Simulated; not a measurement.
# C₂H₅FMg: a spread of methods and bases, part 2 of 2

Gaussian basis; the settings change from run to run.

### 7 PBE/6-31G*

Options: D4 dispersion.

The input, in.yaml:

```yaml
crystal:
  periodic: [false, false, false]
  atoms:
    - {symbol: C, position_ang: [-0.415410, 1.101377, 0.035439]}
    - {symbol: C, position_ang: [-0.064630, -0.289595, 0.566962]}
    - {symbol: Mg, position_ang: [0.850932, -1.598897, -0.776079]}
    - {symbol: F, position_ang: [1.623856, -2.707813, -1.904392]}
    - {symbol: H, position_ang: [-1.107994, 1.056679, -0.810269]}
    - {symbol: H, position_ang: [-0.891456, 1.728534, 0.798356]}
    - {symbol: H, position_ang: [0.468542, 1.645343, -0.310430]}
    - {symbol: H, position_ang: [0.593684, -0.199079, 1.439620]}
    - {symbol: H, position_ang: [-0.969126, -0.782748, 0.943493]}
basis:
  gaussian: {orbitals: "6-31G*"}
hamiltonian: {xc: {name: PBE}, dispersion: d4}
```

Started as:

```
$ dft run in.yaml --threads 2 --pin off --events-out ev --progress --plain --max-ram 32768MiB --backend cpu
```

Standard output:

```text
Functional definition: PBE
  name "PBE"
  cite "Perdew, Burke & Ernzerhof, Phys. Rev. Lett. 77, 3865 (1996) doi:10.1103/PhysRevLett.77.3865"
  parent pbe
  parameter kappa = 0.804
  parameter beta = 0.06672455060314922
  exchange = pbe_x(kappa = kappa, mu = beta*pi^2/3)
  correlation = pbe_c(beta = beta)
892 factors; their error is unknown
mean field evaluation 1: about -10296.0104 eV, gradient 7.4e1 eV
mean field evaluation 2: about -10238.3762 eV, gradient 1.7e2 eV
mean field evaluation 4: about -10308.0663 eV, gradient 1.8e1 eV
mean field evaluation 8: about -10308.7442 eV, gradient 2.8e-2 eV
mean field evaluation 16: about -10308.6780 eV, gradient 2.8e-5 eV
mean field -10308.67799473 eV, -378.8369288335 hartree, gradient 2.8e-5 eV, S^2 0.000000; 0 other end points of the search recorded, 0 dependent functions left out
reference -10308.67804853 eV, -378.8369308107 hartree; 19, 19 occupied and 55, 55 virtual orbitals, 892 factors
Total energy: -10308.79726578 eV, -378.8413119637 hartree
```

It took 2.8 s on 2 threads, shared host.

### 8 wB97/def2-TZVPP

Set apart from the defaults: multiplicity 3, relativity set to scalar.

in.yaml: that of step 7 with these lines changed.

```diff
@@ -13,3 +13,5 @@
 basis:
-  gaussian: {orbitals: "6-31G*"}
-hamiltonian: {xc: {name: PBE}, dispersion: d4}
+  gaussian: {orbitals: def2-TZVPP}
+magnetization: {spin_polarized: true, initial_magnetization: 2}
+hamiltonian: {xc: {name: wB97}, pseudopotentials: {relativity: scalar}}
+output: {forces: true}
```

The command is unchanged.

Standard output:

```text
Functional definition: wB97
  name "wB97"
  cite "Chai & Head-Gordon, J. Chem. Phys. 128, 084106 (2008) doi:10.1063/1.2834918"
  cite "Becke, J. Chem. Phys. 107, 8554 (1997) doi:10.1063/1.475007"
  parameter omega = 0.4/bohr
  parameter cx1 = 1.13116
  parameter cx2 = -2.74915
  parameter cx3 = 12.0900
  parameter cx4 = -5.71642
  parameter css1 = -2.55352
  parameter css2 = 11.8926
  parameter css3 = -26.9452
  parameter css4 = 17.0927
  parameter cos1 = 3.99051
  parameter cos2 = -17.0066
  parameter cos3 = 1.07292
  parameter cos4 = 8.88211
  # The coefficients of nought are those of the uniform gas.
  exchange = spin_sum(e_x_unif_sr(omega)*poly(b97_u_x, 1, cx1, cx2, cx3, cx4)) + exact_x_lr(omega)
  correlation = spin_sum(e_c_pw_same_spin*poly(b97_u_same, 1, css1, css2, css3, css4))
      + integral(e_c_pw_opposite_spin*poly(b97_u_opposite, 1, cos1, cos2, cos3, cos4))
1099 factors; their error is unknown
371 factors; integrals over basis functions are off by at most 2.7e-5 eV
mean field evaluation 1: about -10320.5954 eV, gradient 3.6e1 eV
mean field evaluation 2: about -10318.2016 eV, gradient 5.1e1 eV
mean field evaluation 4: about -10325.4908 eV, gradient 1.6e0 eV
mean field evaluation 8: about -10325.5293 eV, gradient 9.1e-2 eV
mean field evaluation 16: about -10325.5032 eV, gradient 2.3e-3 eV
mean field evaluation 32: about -10325.4013 eV, gradient 2.3e0 eV
mean field -10325.50315095 eV, -379.4552419200 hartree, gradient 3.4e-5 eV, S^2 2.006019; 4 other end points of the search recorded, 0 dependent functions left out
the calculation of the forces begins
reference -10325.50315294 eV, -379.4552419933 hartree; 20, 18 occupied and 175, 177 virtual orbitals, 1099 factors
Total energy: -10325.50315294 eV, -379.4552419933 hartree
Relativity: scalar
Atom 0 at    -0.415410     1.101377     0.035439 Å, force     0.664447    -0.768236    -1.191791 eV/Å
Atom 1 at    -0.064630    -0.289595     0.566962 Å, force    -2.671733     4.192277     3.485088 eV/Å
Atom 2 at     0.850932    -1.598897    -0.776079 Å, force     0.841614    -1.190613    -1.254166 eV/Å
Atom 3 at     1.623856    -2.707813    -1.904392 Å, force     0.186627    -0.293055    -0.240586 eV/Å
Atom 4 at    -1.107994     1.056679    -0.810269 Å, force    -0.062976    -0.050579     0.085971 eV/Å
Atom 5 at    -0.891456     1.728534     0.798356 Å, force     0.030954    -0.342058     0.305577 eV/Å
Atom 6 at     0.468542     1.645343    -0.310430 Å, force     0.025316    -0.017597     0.114073 eV/Å
Atom 7 at     0.593684    -0.199079     1.439620 Å, force     0.979256    -0.583370    -0.497609 eV/Å
Atom 8 at    -0.969126    -0.782748     0.943493 Å, force     0.006494    -0.946769    -0.806557 eV/Å
Dipole moment:    -0.716018     1.094140     0.969442 e Å
```

It took 49 s on 2 threads, shared host; peak memory 0.68 GiB.

Largest force 6.071 eV/Å, dipole 7.82 D, ⟨S²⟩ 2.006.

### 9 B3LYP/pcseg-2

Set apart from the defaults: the search for lower states set to off.

in.yaml: that of step 8 with these lines changed.

```diff
@@ -13,5 +13,5 @@
 basis:
-  gaussian: {orbitals: def2-TZVPP}
-magnetization: {spin_polarized: true, initial_magnetization: 2}
-hamiltonian: {xc: {name: wB97}, pseudopotentials: {relativity: scalar}}
+  gaussian: {orbitals: pcseg-2}
+hamiltonian: {xc: {name: B3LYP}}
+scf: {lower_state_search: off}
 output: {forces: true}
```

Same command.

Standard output:

```text
Functional definition: B3LYP
  name "B3LYP"
  cite "Stephens, Devlin, Chabalowski & Frisch, J. Phys. Chem. 98, 11623 (1994) doi:10.1021/j100096a001"
  cite "Becke, Phys. Rev. A 38, 3098 (1988) doi:10.1103/PhysRevA.38.3098"
  cite "Lee, Yang & Parr, Phys. Rev. B 37, 785 (1988) doi:10.1103/PhysRevB.37.785"
  cite "Vosko, Wilk & Nusair, Can. J. Phys. 58, 1200 (1980) doi:10.1139/p80-159"
  parameter a0 = 0.2
  parameter ax = 0.72
  parameter ac = 0.81
  exchange = (1 - a0 - ax)*slater_x + ax*b88_x + a0*exact_x
  correlation = (1 - ac)*vwn_rpa_c + ac*lyp_c
these checks for a lower state are left out or cut short: stability, starts, cluster_reference, orbital_swaps, neighbouring_geometries, increment
952 factors; their error is unknown
mean field evaluation 1: about -10306.6569 eV, gradient 8.3e1 eV
mean field evaluation 2: about -10271.5599 eV, gradient 1.4e2 eV
mean field evaluation 4: about -10321.2924 eV, gradient 1.1e1 eV
mean field evaluation 8: about -10321.5084 eV, gradient 1.4e-1 eV
mean field evaluation 16: about -10321.5376 eV, gradient 5.3e-4 eV
mean field -10321.53762800 eV, -379.3095116395 hartree, gradient 8.1e-6 eV, S^2 0.000000; 0 other end points of the search recorded, 0 dependent functions left out
the calculation of the forces begins
reference -10321.53791042 eV, -379.3095220183 hartree; 19, 19 occupied and 160, 160 virtual orbitals, 952 factors
Total energy: -10321.53791042 eV, -379.3095220183 hartree
Atom 0 at    -0.415410     1.101377     0.035439 Å, force    -0.051379     0.227495    -0.106008 eV/Å
Atom 1 at    -0.064630    -0.289595     0.566962 Å, force    -0.029043    -0.117941     0.230498 eV/Å
Atom 2 at     0.850932    -1.598897    -0.776079 Å, force    -0.042931     0.055904     0.069441 eV/Å
Atom 3 at     1.623856    -2.707813    -1.904392 Å, force     0.093820    -0.134136    -0.137734 eV/Å
Atom 4 at    -1.107994     1.056679    -0.810269 Å, force     0.033209     0.011214     0.045827 eV/Å
Atom 5 at    -0.891456     1.728534     0.798356 Å, force     0.021301    -0.024795    -0.038241 eV/Å
Atom 6 at     0.468542     1.645343    -0.310430 Å, force    -0.050481    -0.020113     0.019396 eV/Å
Atom 7 at     0.593684    -0.199079     1.439620 Å, force    -0.029057    -0.014385    -0.054905 eV/Å
Atom 8 at    -0.969126    -0.782748     0.943493 Å, force     0.054561     0.016758    -0.028274 eV/Å
Dipole moment:    -0.200305     0.272050     0.310049 e Å
Checks for a lower state left out: stability, starts, cluster_reference, orbital_swaps, neighbouring_geometries, increment
```

Wall time 6.5 s (2 threads, shared host).

Largest force 0.261 eV/Å, dipole 2.20 D.

### 10 BCCD(T)/cc-pVDZ

Set apart from the defaults: relativity set to scalar, correlated electrons set to outside_noble_gas.

in.yaml: that of step 9 with these lines changed.

```diff
@@ -13,5 +13,4 @@
 basis:
-  gaussian: {orbitals: pcseg-2}
-hamiltonian: {xc: {name: B3LYP}}
-scf: {lower_state_search: off}
-output: {forces: true}
+  gaussian: {orbitals: cc-pVDZ}
+hamiltonian: {xc: {name: HF}, pseudopotentials: {relativity: scalar}}
+correlation: {method: bccd_t, electrons: outside_noble_gas}
```

The command is unchanged.

Standard output:

```text
Functional definition: HF
  name "HF"
  cite "Fock, Z. Phys. 61, 126 (1930) doi:10.1007/BF01340294"
  parent pbe
  exchange = exact_x
  correlation = 0
771 factors; integrals over basis functions are off by at most 1.0e-3 eV
mean field evaluation 1: about -10286.1772 eV, gradient 4.0e1 eV
mean field evaluation 2: about -10286.3019 eV, gradient 4.0e1 eV
mean field evaluation 4: about -10289.6600 eV, gradient 2.7e0 eV
mean field evaluation 8: about -10289.7098 eV, gradient 2.1e-1 eV
mean field evaluation 16: about -10286.1782 eV, gradient 4.0e1 eV
mean field -10289.71018066 eV, -378.1398745231 hartree, gradient 2.7e-6 eV, S^2 0.000000; 0 other end points of the search recorded, 0 dependent functions left out
8 core orbitals not correlated: weight in the atoms' cores, before any rotation towards them, 0.999 or more for the frozen orbitals, at most 0.001 for the correlated occupied ones
reference -10289.71018066 eV, -378.1398745231 hartree; 11, 11 occupied and 66, 66 virtual orbitals, 771 factors
second order -14.08045010 eV of doubles, -0.00000000 eV of singles
cycle   1  -14.57819294 eV  change   -5.0e-1 eV  update   8.8e-2
cycle   2  -14.87429330 eV  change   -3.0e-1 eV  update   3.0e-2
cycle   3  -14.98095431 eV  change   -1.1e-1 eV  update   1.8e-2
cycle   4  -14.97988351 eV  change    1.1e-3 eV  update   4.6e-3
cycle   5  -14.97607250 eV  change    3.8e-3 eV  update   1.8e-3
cycle   6  -14.97586004 eV  change    2.1e-4 eV  update   6.3e-4
cycle   7  -14.97565093 eV  change    2.1e-4 eV  update   2.5e-4
cycle   8  -14.97556911 eV  change    8.2e-5 eV  update   8.8e-5
cycle   9  -14.97557995 eV  change   -1.1e-5 eV  update   3.7e-5
cycle  10  -14.97559090 eV  change   -1.1e-5 eV  update   1.2e-5
perturbative correction -0.37082723 eV, -0.0136276493 hartree
Total energy: -10305.05659878 eV, -378.7038449871 hartree
Relativity: scalar
```

Wall time 8.6 s (2 threads, shared host).

### 11 The runs in one table

```csv
level,charge,multiplicity,geometry,functions,energy (eV),time
BLYP/cc-pVDZ,0,1,relaxed,85,-10316.826,4.5 s
rPW86-PBE/def2-SVPD,0,1,relaxed,124,-10329.196,13 s
BHLYP/6-31G*,-1,2,relaxed,74,-10314.885,6 s
wPBEh/aug-cc-pVDZ,0,1,relaxed,141,-10311.682,13 s
wPBEh/def2-SVPD,0,1,shaken,124,-10303.901,8.5 s
PBE/6-31G*,0,1,relaxed,74,-10308.797,2.8 s
wB97/def2-TZVPP,0,3,relaxed,195,-10325.503,49 s
B3LYP/pcseg-2,0,1,relaxed,179,-10321.538,6.5 s
BCCD(T)/cc-pVDZ,0,1,relaxed,85,-10305.057,8.6 s
```

### 12 Summary of results

This closing draws on all 2 parts.

| quantity | value |
| --- | --- |
| runs | 9 |
| quickest | PBE/6-31G*, 2.8 s |
| slowest | wB97/def2-TZVPP, 49 s |
| spread of total energies, same state and geometry | 24.1 eV |
| dipole, same state and geometry | 1.97 to 2.30 D |

wB97/def2-TZVPP took 17 times as long as PBE/6-31G*. The jobs differ in tasks and options as well as level. Total energies at one charge and spin differ by 24 eV between levels, so only differences within one level mean anything. Some of these runs are scalar-relativistic and others not, which shifts the totals of all-electron atoms past neon by eV; core potentials, where a basis has them, take the core out of the total altogether. At the PBE0-D4/def2-TZVP geometry and in the same state, runs without warnings or point charges leave forces up to 0.74 eV/Å (rPW86-PBE/def2-SVPD), against 9.0 eV/Å where the atoms were moved. At that geometry and state the dipole changes by 16 % between the lowest and highest value.
